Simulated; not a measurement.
# SrGaSnH: response to strain

SrGaSnH is deformed so: zz strain of +1 %. What stress and forces result, by LAPW, PAW and all-electron datasets made for the crystal?

Program: an electronic-structure code. Level of theory: DFT LDA, scalar-relativistic. These are calculated values, not measurements.

### 1 The starting structure

The structure is trigonal, space group P3m1 (No. 156). The conventional cell has a = 4.483 Å, b = 4.483 Å, c = 5.191 Å, α = 90.00°, β = 90.00°, γ = 120.00°. Around Sr (site symmetry 3m) lie 3 H at 2.61 Å. Ga (site symmetry 3m) is surrounded by 1 H at 1.74 Å. Sn (site symmetry 3m) has 3 Ga at 2.70 Å in its first shell of neighbours. Around H (site symmetry 3m) lie 1 Ga at 1.74 Å and 3 Sr at 2.61 Å.

Structure file:

```
CELL_PARAMETERS angstrom
4.48290 0.00000 0.00000
-2.24145 3.88231 0.00000
0.00000 0.00000 5.19120
ATOMIC_POSITIONS crystal
Sr 0.00000 0.00000 0.00000
Ga 0.66667 0.33333 0.60060
Sn 0.33333 0.66667 0.45210
H 0.66667 0.33333 0.93660
```

Atoms are numbered in the order of the input: Sr1, Ga2, Sn3, H4.

### 2 The deformed structure

Space group P3m1 before, P3m1 after.

### 3 All-electron LAPW

The input, input.yaml:

```yaml
crystal:
  lattice:
    - [4.4829020427, 0.0, 0.0]
    - [-2.2414510213, 3.8823070516, 0.0]
    - [0.0, 0.0, 5.243112]
  atoms:
    - { symbol: Sr, position: [0.0, 0.0, 0.0] }
    - { symbol: Ga, position: [0.6666666667, 0.3333333333, 0.6006] }
    - { symbol: Sn, position: [0.3333333333, 0.6666666667, 0.4521] }
    - { symbol: H, position: [0.6666666667, 0.3333333333, 0.9366] }
kpoints:
  mp_grid: { grid: [7, 7, 5] }
  band_path:
    path:
      - [0.0, 0.0, 0.0]
      - [0.5, 0.0, 0.0]
      - [0.3333333333, 0.3333333333, 0.0]
      - [0.0, 0.0, 0.0]
      - [0.0, 0.0, 0.5]
      - [0.5, 0.0, 0.5]
      - [0.3333333333, 0.3333333333, 0.5]
      - [0.0, 0.0, 0.5]
      - [0.5, 0.0, 0.5]
    npoints: 5
scf:
  occupations: { method: fermi_dirac, width: 0.03 }
hamiltonian:
  xc: lda
  pseudopotentials: { kind: all_electron, lapw: { basis_error: 0.001 } }
output:
  forces: true
  stress: true
  eigenvalues: true
```

Launch:

```console
dft run input.yaml --threads 1 --pin off --max-ram 4096MiB --backend cpu --events-out ev --progress --plain --runs-dir out
```

What it wrote (excerpt; [...] marks lines left out):

```text
[...]
Pseudopotentials: kind: all_electron
Pseudopotential: Sr, LAPW, valence charge 28, Koelling and Harmon's equation, gaussian nucleus
Pseudopotential: Ga, LAPW, valence charge 21, Koelling and Harmon's equation, gaussian nucleus
Pseudopotential: Sn, LAPW, valence charge 32, Koelling and Harmon's equation, gaussian nucleus
Pseudopotential: H, LAPW, valence charge 1, Koelling and Harmon's equation, gaussian nucleus
Functional definition: SPW92
[...]
Crystal: 4 atoms, lattice volume = 91.251 Å³
Basis set: ecut = 351.9488701229009 eV, 1349 PW (Γ), exchange–correlation at level 2
Bands: 50, of which v1, the nominal top of the filled ones, is band 41 counted from 1 (40 counted from 0)
Symmetry: 6 space group operations
Space group: P3m1 (ITA 156), of the structure as read, at distance tolerance 4.5e-5 Å
k-points: 32 of 245 (time reversal used)
[...]
SCF iter   1: F=—  HF=-307206.235575 eV  |F-HF|=—  |Δ(HF+E_count)|=         —  Δρ=2.99e-2  dr2=1.04e0  ethr=1.26e-3  ⟨swp⟩=2.0  Hψ=9776  notcnv=0
[...]
the basis was enlarged: its passes take 128.8 KiB over the memory plan, 1 of 1 planned eigensolver slots
[...]
SCF iter   9: F=-307205.791314 eV  HF=-307205.791314 eV  |F-HF|=1.62e-8  |Δ(HF+E_count)|=   4.07e-9  Δρ=4.21e-6  dr2=2.14e-8  ethr=4.31e-10  ⟨swp⟩=3.0  Hψ=4487  notcnv=0
[...]
NSCF: frozen V_eff on 41 k-points
SCF converged after 9 iterations
Free energy (F): -307205.791314 eV
[...]
E sigma→0 (E₀):  -307205.791307 eV
Entropy (-TS):   -0.000015 eV (-0.004 meV/atom)
Fermi energy:    10.019769 eV
[...]
--- Forces (eV/Å), atoms counted from 1 ---
  atom   1  Sr     0.00000000     0.00000000    -0.06053523
  atom   2  Ga     0.00000000     0.00000000     0.06404464
  atom   3  Sn     0.00000000     0.00000000     0.12487415
  atom   4  H      0.00000000    -0.00000000    -0.12840561
[...]
--- Stress (GPa, compression-positive) ---
       -4.208713       0.000000       0.000000
       -0.000000      -4.208713       0.000000
        0.000000       0.000000      -4.235149
  P = ⅓ Tr σ = -4.2175 GPa (-42.175 kbar)
--- Band table (eV; the first three rows and the last of 32) ---
[...]
```

It took 2.1 min on 1 thread of Arm Neoverse V1, shared host; peak memory 0.51 GiB.

Read from it: pressure -4.22 GPa; gap 0.23 eV, direct at A; largest force 0.128 eV/Å.

### 4 PAW with frozen cores

The input, input.yaml:

```yaml
crystal:
  lattice:
    - [4.4829020427, 0.0, 0.0]
    - [-2.2414510213, 3.8823070516, 0.0]
    - [0.0, 0.0, 5.243112]
  atoms:
    - { symbol: Sr, position: [0.0, 0.0, 0.0] }
    - { symbol: Ga, position: [0.6666666667, 0.3333333333, 0.6006] }
    - { symbol: Sn, position: [0.3333333333, 0.6666666667, 0.4521] }
    - { symbol: H, position: [0.6666666667, 0.3333333333, 0.9366] }
kpoints:
  mp_grid: { grid: [7, 7, 5] }
scf:
  occupations: { method: fermi_dirac, width: 0.03 }
hamiltonian:
  xc: lda
  pseudopotentials: { kind: paw }
output:
  forces: true
  stress: true
  eigenvalues: true
  efg: { contact_densities: true }
```

Launch:

```console
dft run input.yaml --threads 1 --pin off --max-ram 4096MiB --backend cpu --events-out ev --progress --plain --runs-dir out
```

What it wrote (excerpt; [...] marks lines left out):

```text
Sr, Sn: output.efg is read without spin–orbit coupling, which moves field gradients at and beside such atoms by some per cent and up to a factor of two; PAW files take it under magnetization.noncollinear and magnetization.spin_orbit
[...]
Pseudopotentials: kind: paw
Pseudopotential: Sr, paw, valence charge 10, recommended cutoff 420 eV (normal)
Pseudopotential: Ga, paw, valence charge 13, recommended cutoff 420 eV (normal)
Pseudopotential: Sn, paw, valence charge 14, recommended cutoff 420 eV (normal)
Pseudopotential: H, paw, valence charge 1, recommended cutoff 420 eV (normal)
[... 1 set-up line as earlier in the session ...]
[...]
Crystal: 4 atoms, lattice volume = 91.251 Å³
Basis set: ecut = 420 eV, 1811 PW (Γ)
Bands: 23, of which v1, the nominal top of the filled ones, is band 19 counted from 1 (18 counted from 0)
[... 1 set-up line as earlier in the session ...]
[...]
--- Stress (GPa, compression-positive) ---
       -4.215817      -0.000000       0.000000
        0.000000      -4.215817       0.000000
        0.000000       0.000000      -4.242608
  P = ⅓ Tr σ = -4.2247 GPa (-42.247 kbar)
--- PAW observables at the nuclei: V_zz in 10²¹ V/m², potentials from the cell's mean, atoms counted from 1 ---
  atom   1  Sr V_zz =    +2.609654   η = 0.0000   by run symmetry: allowed
            electrostatic potential = -5508.590313 V   contact ρ = 399265.360191 e/Å³
  atom   2  Ga V_zz =    +3.660680   η = 0.0000   by run symmetry: allowed
            electrostatic potential = -4131.251059 V   contact ρ = 186475.627282 e/Å³
  atom   3  Sn V_zz =    -9.948454   η = 0.0000   by run symmetry: allowed
            electrostatic potential = -8171.080202 V   contact ρ = 1231443.174441 e/Å³
  atom   4  H  V_zz =    +0.329189   η = 0.0000   by run symmetry: allowed
            electrostatic potential = -42.827531 V   contact ρ = 2.556037 e/Å³
--- Band table (eV; the first three rows and the last of 32) ---
[... band rows left out ...]
[...]
```

Wall time 11 s (1 thread of Arm Neoverse V1, shared host); peak memory 0.4 GiB.

This run gives: pressure -4.22 GPa; gap on the k mesh 0.43 eV (an odd mesh misses the zone boundary); largest force 0.130 eV/Å; Vzz Sr1 2.61 (η = 0.00), Ga2 3.66 (η = 0.00), Sn3 -9.95 (η = 0.00), H4 0.33 (η = 0.00) (10²¹ V/m²).

### 5 All-electron PAW on datasets made for the crystal

input.yaml, as its differences from that of step 4:

```diff
@@ -16,3 +16,3 @@
   xc: lda
-  pseudopotentials: { kind: paw }
+  pseudopotentials: { kind: all_electron, datasets: crystal }
 output:
```

Launch:

```console
dft run input.yaml --threads 1 --pin off --max-ram 4096MiB --backend cpu --events-out ev --progress --plain --runs-dir out
```

What it wrote (excerpt; [...] marks lines left out):

```text
[...]
Sr, Sn: output.efg is read without spin–orbit coupling, which moves field gradients at and beside such atoms by some per cent and up to a factor of two; PAW files take it under magnetization.noncollinear and magnetization.spin_orbit
[...]
[... 1 set-up line as earlier in the session ...]
Pseudopotential: Sr, paw, valence charge 10, recommended cutoff 340 eV (normal), Koelling and Harmon's equation, gaussian nucleus
Pseudopotential: Ga, paw, valence charge 13, recommended cutoff 340 eV (normal), Koelling and Harmon's equation, gaussian nucleus
Pseudopotential: Sn, paw, valence charge 14, recommended cutoff 340 eV (normal), Koelling and Harmon's equation, gaussian nucleus
Pseudopotential: H, paw, valence charge 1, recommended cutoff 340 eV (normal), Koelling and Harmon's equation, gaussian nucleus
[... 1 set-up line as earlier in the session ...]
[...]
Crystal: 4 atoms, lattice volume = 91.251 Å³
[...]
--- Stress (GPa, compression-positive) ---
       -4.209227       0.000000       0.000000
        0.000000      -4.209227       0.000000
        0.000000       0.000000      -4.235451
  P = ⅓ Tr σ = -4.2180 GPa (-42.180 kbar)
--- PAW observables at the nuclei: V_zz in 10²¹ V/m², potentials from the cell's mean, atoms counted from 1 ---
  atom   1  Sr V_zz =    +2.587912   η = 0.0000   by run symmetry: allowed
            electrostatic potential = -5504.514408 V   contact ρ = 399327.609189 e/Å³
  atom   2  Ga V_zz =    +3.671074   η = 0.0000   by run symmetry: allowed
            electrostatic potential = -4127.836360 V   contact ρ = 186542.213804 e/Å³
  atom   3  Sn V_zz =    -9.911678   η = 0.0000   by run symmetry: allowed
            electrostatic potential = -8167.084001 V   contact ρ = 1231325.748279 e/Å³
  atom   4  H  V_zz =    +0.322237   η = 0.0000   by run symmetry: allowed
            electrostatic potential = -42.840459 V   contact ρ = 2.560635 e/Å³
--- Band table (eV; the first three rows and the last of 32) ---
[... band rows left out ...]
[...]
```

Wall time 28 s (1 thread of Arm Neoverse V1, shared host); peak memory 0.77 GiB.

This run gives: pressure -4.22 GPa; gap on the k mesh 0.43 eV (an odd mesh misses the zone boundary); largest force 0.128 eV/Å; Vzz Sr1 2.59 (η = 0.00), Ga2 3.67 (η = 0.00), Sn3 -9.91 (η = 0.00), H4 0.32 (η = 0.00) (10²¹ V/m²).

### 6 Side by side

Stress (GPa, compression positive):

```csv
method,xx,yy,zz,yz,xz,xy
LAPW,-4.21,-4.21,-4.24,0.00,0.00,0.00
PAW,-4.22,-4.22,-4.24,0.00,0.00,0.00
crystal datasets,-4.21,-4.21,-4.24,0.00,0.00,0.00
```

Forces (eV/Å):

```
atom  LAPW x  LAPW y  LAPW z  PAW x  PAW y   PAW z  crystal datasets x  crystal datasets y  crystal datasets z
 Sr1   0.000   0.000  -0.061  0.000  0.000  -0.060               0.000               0.000              -0.060
 Ga2   0.000   0.000   0.064  0.000  0.000   0.064               0.000               0.000               0.063
 Sn3   0.000   0.000   0.125  0.000  0.000   0.125               0.000               0.000               0.125
  H4   0.000   0.000  -0.128  0.000  0.000  -0.130               0.000               0.000              -0.128
```

```
          method  pressure (GPa)  gap on the k mesh (eV)  largest force (eV/Å)  Vzz Sr1 (10²¹ V/m²)  Vzz Ga2 (10²¹ V/m²)  Vzz Sn3 (10²¹ V/m²)  SCF cycles, by the record's count
            LAPW           -4.22                    0.43                 0.128                    –                    –                    –                                  9
             PAW           -4.22                    0.43                 0.130                 2.61                 3.66                -9.95                                  7
crystal datasets           -4.22                    0.43                 0.128                 2.59                 3.67                -9.91                                  8
```

### 7 What came out

```
                                 quantity                                              value
                                 pressure  LAPW -4.22, PAW -4.22, crystal datasets -4.22 GPa
largest shear or deviatoric stress (LAPW)                                           0.02 GPa
```

**Reading.** The largest part of the stress beyond the pressure is 0.02 GPa in size, in the zz component; the atoms are carried along and not relaxed. No run of the undeformed cell stands beside it, so pressure and stress hold what the given cell had before the change, as far as its symmetry allows. PAW: stress within 0.01 GPa of LAPW, forces within 2 meV/Å. Crystal datasets: stress within 0.01 GPa of LAPW, forces within 1 meV/Å.
